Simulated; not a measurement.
# InSb: energies, forces and stress near the listed structure, part 2 of 2

How do energy, forces, pressure and gap of InSb change under further strains and shifts? Each case is one self-consistent run.

DFT PBEsol, scalar-relativistic, plane waves, PAW.

### Step 5. A distortion of lower symmetry

Against the listed cell: strain xx, yy, zz, yz, xz, xy = +5.7, +9.2, -1.5, +0.0, +0.0, +1.0 %; atoms moved by 0.03 Å root mean square, at most 0.03 Å.

The input, input.yaml:

```yaml
crystal:
  lattice:
    - [3.2156171714, 0.0309620933, 0.0]
    - [0.062574933, 6.7120528575, 0.0]
    - [0.0, 0.0, 3.0910699782]
  atoms:
    - { symbol: In, position: [0.0, 0.0, 1.0070789144] }
    - { symbol: Sb, position: [0.0, 0.5, 0.2429210856] }
basis:
  ecutwfc: 420
kpoints:
  mp_grid: { grid: [14, 8, 14] }
hamiltonian:
  xc: pbesol
scf:
  occupations: { method: gaussian, width: 0.1 }
output:
  forces: true
  stress: true
  eigenvalues: true
```

What it wrote:

```text
Warning: RAYON_NUM_THREADS=1 ignored (pool sized by the plan → 1); use --threads N
Engine: dft, aarch64-unknown-linux-gnu
Pseudopotentials: kind: paw
Pseudopotential: In, paw, valence charge 13, recommended cutoff 420 eV (normal), In.paw
Pseudopotential: Sb, paw, valence charge 15, recommended cutoff 420 eV (normal), Sb.paw
Functional definition: PBEsol
  exchange = pbesol_x
  correlation = pbesol_c
Crystal: 2 atoms, lattice volume = 66.710 Å³
Basis set: ecut = 420 eV, 1315 PW (Γ), exchange–correlation on 48×90×48 points (8 copies of the dense FFT grid, shifted against one another)
Bands: 18, of which v1, the nominal top of the filled ones, is band 14 counted from 1 (13 counted from 0)
Symmetry: 2 space group operations
Space group: P2 (ITA 3), of the structure as read, at distance tolerance 4.1e-5 Å
k-points: 464 of 1568 (time reversal used)
Non-local potential: In, projectors of the file, l = 0: 2, l = 1: 2, l = 2: 2, l = 3: 2
Non-local potential: Sb, projectors of the file, l = 0: 2, l = 1: 2, l = 2: 2, l = 3: 2
PAW form: soft (Blöchl's): semilocal exchange-correlation on the pseudo side does not see the compensation charge
PAW frozen core: In, regenerated for the run's functional, and the local potential with it (the file was generated under x = pbe(κ = 0.804, μ = 0.2195149727645171), c = pbe(β = 0.06672455060314922))
PAW frozen core: Sb, regenerated for the run's functional, and the local potential with it (the file was generated under x = pbe(κ = 0.804, μ = 0.2195149727645171), c = pbe(β = 0.06672455060314922))
PAW one-centre angular grid: In, 590 points (default); XC on 64 Gauss nodes
PAW one-centre angular grid: Sb, 590 points (default); XC on 64 Gauss nodes
Initial density: superposition of atomic densities (neutral atoms: chi_scale 0, normalization atom), corrected by the library's trained network
Initial wavefunctions: pseudopotential atomic-orbital guess
Functional: x = pbesol(κ = 0.804, μ = 0.12345679012345678), c = pbesol(β = 0.046)
SCF iter   1: F=—  HF=-11933.105809 eV  |F-HF|=—  |Δ(HF+E_count)|=         —  Δρ=3.25e-3  dr2=2.66e-2  ethr=1.77e-3  ⟨swp⟩=5.8  Hψ=41701  notcnv=0
preconditioner: auto → Kerker (q_TF=auto, 2.361 Å⁻¹)  [metal: Δε(μ)=0.006 eV  Ē_g=13.275 eV  σ=0.100 eV  W_gap=0.04  n_scr=16 (ndim 8)  ℏωp=19.3 eV  f_vac=0.000  D(μ)=1.32/eV (n_scr^D=4)]
SCF iter   2: F=—  HF=-11933.100029 eV  |F-HF|=—  |Δ(HF+E_count)|=   5.78e-3  Δρ=1.92e-3  dr2=1.04e-2  ethr=9.51e-5  ⟨swp⟩=1.3  Hψ=12241  notcnv=0
SCF iter   3: F=—  HF=-11933.098055 eV  |F-HF|=—  |Δ(HF+E_count)|=   1.97e-3  Δρ=6.93e-4  dr2=3.37e-4  ethr=3.71e-5  ⟨swp⟩=2.5  Hψ=12483  notcnv=0
SCF iter   4: F=—  HF=-11933.097987 eV  |F-HF|=—  |Δ(HF+E_count)|=   6.82e-5  Δρ=2.56e-4  dr2=5.71e-5  ethr=1.20e-6  ⟨swp⟩=3.0  Hψ=16422  notcnv=0
SCF iter   5: F=—  HF=-11933.097971 eV  |F-HF|=—  |Δ(HF+E_count)|=   1.57e-5  Δρ=8.32e-5  dr2=7.71e-6  ethr=2.04e-7  ⟨swp⟩=2.0  Hψ=11661  notcnv=0
SCF iter   6: F=—  HF=-11933.097973 eV  |F-HF|=—  |Δ(HF+E_count)|=   1.14e-6  Δρ=1.88e-5  dr2=3.21e-7  ethr=2.75e-8  ⟨swp⟩=2.1  Hψ=9652  notcnv=0
SCF iter   7: F=-11933.097973 eV  HF=-11933.097973 eV  |F-HF|=4.54e-8  |Δ(HF+E_count)|=   7.13e-8  Δρ=1.03e-5  dr2=5.41e-8  ethr=3.57e-10  ⟨swp⟩=6.7  Hψ=40312  notcnv=0
SCF 1 converged in 7 iterations: F = -11933.097973 eV  dr2 = 5.41e-8
SCF converged after 7 iterations
Free energy (F): -11933.097973 eV
Harris-Foulkes:  -11933.097973 eV  (|F-HF|=4.54e-8)
Internal energy: -11933.092127 eV  (E = F + TS)
E sigma→0 (E₀):  -11933.095050 eV
Entropy (-TS):   -0.005845 eV (-2.923 meV/atom)
Fermi energy:    7.569874 eV
--- Per-component energies (eV) ---
  E_band       = -254.922000
  E_kinetic    = 445.498075
  E_local      = -2935.051480  (includes V_loc(G=0)·N_el)
  E_nonlocal   = 730.880739
  E_hartree    = 1244.903372
  E_xc         = -349.618101
  E_vxc        = -194.470527  (∫ρ·V_xc dr)
  E_paw        = -8580.407357  (= ΣΔE_a)
  E_vpaw       = -791.598714  (= ΣTr[D̂ρ^β])
  E_aug_tail   = 0.000023  (compensation charges beyond the density's cutoff)
  E_ewald      = -2489.865159
  E_core_change = 0.567760  (= ΣΔE_core)
  E_smearing   = -0.005845  (= −TS)
  E_closure    = 0.000000  (closes the sum)
  Σ components = -11933.097973   (vs F -11933.097973, Δ=0.00e0)
--- Forces (eV/Å), atoms counted from 1 ---
  atom   1  In    -0.00000000    -0.00000000     0.08048716
  atom   2  Sb     0.00000000     0.00000000    -0.08049408
  max |Σ_I F_I| component: 6.92e-6 eV/Å
--- Stress (GPa, compression-positive) ---
       -5.242592      -0.127295      -0.000000
       -0.127295      -6.638381      -0.000000
       -0.000000      -0.000000      -4.235097
  P = ⅓ Tr σ = -5.3720 GPa (-53.720 kbar)
--- Band table (eV; the first three rows and the last of 464) ---
  k-point 0: bands = ["-21.3956", "-21.2666", "-21.2383", "-21.2247", "-21.2152", "-7.2193", "-6.9972", "-6.7503", "-6.7187", "-6.6540", "-3.4144", "0.7506", "3.6800", "11.0929", "11.2606", "12.2122", "14.8800", "15.1707"]
  k-point 1: bands = ["-21.3883", "-21.2654", "-21.2406", "-21.2273", "-21.2150", "-7.1979", "-6.9906", "-6.7493", "-6.7303", "-6.6632", "-3.3380", "0.8294", "3.7625", "11.1690", "11.2387", "11.3290", "14.8898", "15.1943"]
  k-point 2: bands = ["-21.3685", "-21.2613", "-21.2472", "-21.2345", "-21.2144", "-7.1433", "-6.9670", "-6.7624", "-6.7465", "-6.6888", "-3.1098", "1.0675", "4.0066", "9.4933", "11.3916", "11.5127", "13.4395", "15.1799"]
  k-point 463: bands = ["-21.3228", "-21.2729", "-21.2434", "-21.1942", "-21.1776", "-7.0301", "-6.9190", "-6.8780", "-6.7163", "-6.4886", "1.4954", "4.8527", "5.4996", "6.4262", "7.6203", "8.2473", "10.8035", "10.8679"]
```

Run time: 59 s. Hardware: 1 thread of an Arm CPU, shared host; peak memory 0.78 GiB.

### Step 6. Results

What follows sums up all 2 parts.

```
step                             case  energy (meV/atom)  pressure (GPa)  largest force (eV/Å)  gap on the mesh (eV)
   2       a change within a subgroup               +0.0            -4.5                  0.26                  0.00
   3  a change within the space group              -74.9             4.8                  0.00                  0.00
   4       a change within a subgroup              -45.4            -5.5                  0.03                  0.00
   5   a distortion of lower symmetry               -3.5            -5.4                  0.08                  0.00
```

Energies are counted from step 2, with the smearing taken to zero. A gap of 0.00 means none on the mesh at this level.

**Reading.** Among the distorted cells of the listed formula and level the largest force, 0.26 eV/Å, comes in step 2, shared by 2 atoms. The distorted cells of the listed formula and level show no gap on the mesh. The runs treat Sb without spin-orbit coupling.
